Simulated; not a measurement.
# As₂+ (doublet): correlated methods under varied settings, part 2 of 2

Gaussian basis; the settings change from run to run. The steps go on from the part before.

## 6. CCSD on UHF/STO-3G

in.yaml

```yaml
crystal:
  periodic: [false, false, false]
  atoms:
    - {symbol: As, position_ang: [0.000000, 0.000000, 0.000000]}
    - {symbol: As, position_ang: [0.000000, 0.000000, 2.089000]}
basis:
  gaussian: {orbitals: STO-3G}
total_charge: 1
magnetization: {spin_polarized: true, initial_magnetization: 1}
correlation: {method: ccsd, electrons: all}
accuracy: high
scf: {lower_state_search: light}
```

Launch:

```console
$ dft run in.yaml --threads 1 --pin off --events-out ev --progress --plain --max-ram 2393MiB
```

What it wrote:

```text
Functional definition: HF
  name "HF"
  cite "Fock, Z. Phys. 61, 126 (1930) doi:10.1007/BF01340294"
  parent pbe
  exchange = exact_x
  correlation = 0
448 factors; integrals over basis functions are off by at most 4.1e-9 eV
mean field evaluation 1: about -120228.7049 eV, gradient 2.1e0 eV
mean field evaluation 2: about -120228.7316 eV, gradient 2.1e0 eV
mean field evaluation 4: about -120228.7651 eV, gradient 6.1e-2 eV
mean field evaluation 8: about -120228.7651 eV, gradient 3.6e-4 eV
mean field evaluation 16: about -120228.7651 eV, gradient 4.6e-7 eV
mean field evaluation 32: about -120229.1969 eV, gradient 2.8e0 eV
mean field evaluation 64: about -120228.7651 eV, gradient 1.4e-4 eV
mean field evaluation 96: about -120228.2731 eV, gradient 4.8e-1 eV
mean field evaluation 128: about -120228.7653 eV, gradient 1.9e-2 eV
mean field evaluation 160: about -120229.0099 eV, gradient 6.3e-1 eV
mean field evaluation 192: about -120228.9763 eV, gradient 1.7e0 eV
mean field evaluation 224: about -120229.0732 eV, gradient 1.5e-1 eV
mean field evaluation 256: about -120227.2585 eV, gradient 7.3e0 eV
mean field evaluation 288: about -120228.9734 eV, gradient 1.2e0 eV
mean field evaluation 320: about -120229.0623 eV, gradient 7.1e-3 eV
mean field evaluation 352: about -120222.7060 eV, gradient 1.1e1 eV
mean field evaluation 384: about -120226.9036 eV, gradient 6.9e-3 eV
mean field evaluation 416: about -120226.5775 eV, gradient 5.3e0 eV
mean field evaluation 448: about -120226.9036 eV, gradient 1.8e-3 eV
mean field evaluation 480: about -120225.6718 eV, gradient 2.1e-1 eV
mean field evaluation 512: about -120228.1911 eV, gradient 1.3e-3 eV
mean field evaluation 544: about -120225.6760 eV, gradient 1.3e-2 eV
mean field evaluation 576: about -120225.6115 eV, gradient 1.2e-1 eV
mean field evaluation 608: about -120225.6502 eV, gradient 3.5e-2 eV
mean field evaluation 640: about -120228.3531 eV, gradient 5.4e-2 eV
mean field -120229.42039859 eV, -4418.3497052201 hartree, gradient 7.2e-9 eV, S^2 2.038845; 16 other end points of the search recorded, 0 dependent functions left out
determinant -120229.42039859 eV, -4418.3497052201 hartree, with singles and doubles -120231.71369335 eV, -4418.4339822480 hartree
determinant -120229.05178729 eV, -4418.3361590045 hartree, with singles and doubles -120231.36205758 eV, -4418.4210598717 hartree
determinant -120228.76510876 eV, -4418.3256237629 hartree, with singles and doubles -120231.36557790 eV, -4418.4211892411 hartree
determinant -120226.90360656 eV, -4418.2572148189 hartree, with singles and doubles -120228.34446743 eV, -4418.3101654792 hartree
determinant -120226.73423058 eV, -4418.2509903663 hartree, with singles and doubles -120228.97543978 eV, -4418.3333532855 hartree
determinant -120226.44147700 eV, -4418.2402318708 hartree, with singles and doubles -120229.23400271 eV, -4418.3428552977 hartree
determinant -120229.42039859 eV, -4418.3497052201 hartree, with singles and doubles -120231.77440395 eV, -4418.4362133216 hartree
determinant -120229.05178729 eV, -4418.3361590045 hartree, with singles and doubles -120231.37911378 eV, -4418.4216866755 hartree
determinant -120228.76510876 eV, -4418.3256237629 hartree, with singles and doubles -120231.36549810 eV, -4418.4211863085 hartree
determinant -120226.90360656 eV, -4418.2572148189 hartree, with singles and doubles -120228.48763545 eV, -4418.3154268071 hartree
determinant -120226.73423058 eV, -4418.2509903663 hartree, with singles and doubles -120229.35955877 eV, -4418.3474693978 hartree
determinant -120226.44147700 eV, -4418.2402318708 hartree, with singles and doubles -120229.35660662 eV, -4418.3473609083 hartree
determinant -120228.38267975 eV, -4418.3115697560 hartree, with singles and doubles -120231.89334822 eV, -4418.4405844426 hartree
determinant -120228.19108691 eV, -4418.3045288491 hartree, with singles and doubles -120231.81676471 eV, -4418.4377700505 hartree
reference -120229.42039859 eV, -4418.3497052201 hartree; 33, 32 occupied and 3, 4 virtual orbitals, 448 factors
second order -0.93776933 eV of doubles, -0.00000000 eV of singles
cycle   1  -2.35400621 eV  change   -8.5e-7 eV  update   2.2e-6
cycle   2  -2.35400705 eV  change   -8.4e-7 eV  update   1.5e-6
cycle   3  -2.35400780 eV  change   -7.6e-7 eV  update   8.2e-7
cycle   4  -2.35400819 eV  change   -3.9e-7 eV  update   3.1e-7
cycle   5  -2.35400837 eV  change   -1.8e-7 eV  update   1.7e-7
cycle   6  -2.35400873 eV  change   -3.6e-7 eV  update   1.0e-7
cycle   7  -2.35400889 eV  change   -1.6e-7 eV  update   7.7e-8
cycle   8  -2.35400903 eV  change   -1.4e-7 eV  update   5.9e-8
cycle   9  -2.35400903 eV  change  -8.7e-10 eV  update   1.2e-7
cycle  10  -2.35400891 eV  change    1.2e-7 eV  update   5.9e-8
cycle  11  -2.35400878 eV  change    1.3e-7 eV  update   2.6e-8
cycle  12  -2.35400871 eV  change    6.5e-8 eV  update   1.2e-8
cycle  13  -2.35400867 eV  change    4.3e-8 eV  update   7.1e-9
cycle  14  -2.35400865 eV  change    1.8e-8 eV  update   3.2e-9
cycle  15  -2.35400864 eV  change    1.2e-8 eV  update   1.7e-9
cycle  16  -2.35400864 eV  change    3.1e-9 eV  update  7.5e-10
WARN: the results are in doubt because among natural orbitals full CI differs from the method by -0.195 eV
Total energy: -120231.77440723 eV, -4418.4362134419 hartree
In doubt: among natural orbitals full CI differs from the method by -0.195 eV
```

It took 51 s on 1 thread of Intel Xeon Platinum 8488C, shared host.

From the report: ⟨S²⟩ of the determinant 2.039 (pure doublet: 0.75); correlation -2.3540 eV; T1 0.052; largest double amplitude 0.27. The determinant of CCSD (⟨S²⟩ 2.04) is far from a pure spin state, so its energy mixes those of several spin states; that is harmless only where they are near-degenerate. The program marks this result as in doubt; its last lines say why.

## 7. The runs in one table

Where basis and cores are those of an earlier RCCSDT(Q)/cc-pVTZ run (-121591.8702 eV), and the records show the same count of frozen orbitals and kind of state, the miss against it is given; a blank cell means that this couldn't be shown. † marks a result that the program doubts.

```
                                  level         correlated  functions   energy (eV)  from RCCSDT(Q) (meV)   time
                   CCSD on ROHF/cc-pVTZ  outside noble gas         86  -121591.4354                 434.8   30 s
                   CCSD on ROHF/6-31G †  outside noble gas         58  -121566.3229                        4.7 s
CCSD on UHF/cc-pVTZ-DK (relativity set)  outside noble gas         86  -122940.6754                         69 s
                 CCSDT on ROHF/STO-3G †  outside noble gas         36  -120231.8437                          7 s
                   CCSD on UHF/STO-3G †                all         36  -120231.7744                         51 s
```

## 8. Outcome

What follows sums up all 2 parts.

```
quantity                                          value
    runs                                              5
quickest                    CCSD on ROHF/6-31G †, 4.7 s
 slowest  CCSD on UHF/cc-pVTZ-DK (relativity set), 69 s
```

In words: Total energies in different bases, with other cores or another treatment of relativity can't be set against each other. «valence» and «outside noble gas» are the program's key words; the logs give how many orbitals each freezes, and for Ga to Kr the 3d shell needn't follow the word's plain sense. CCSD on UHF/cc-pVTZ-DK (relativity set) took 14 times as long as CCSD on ROHF/6-31G †; the jobs differ in more than the method.
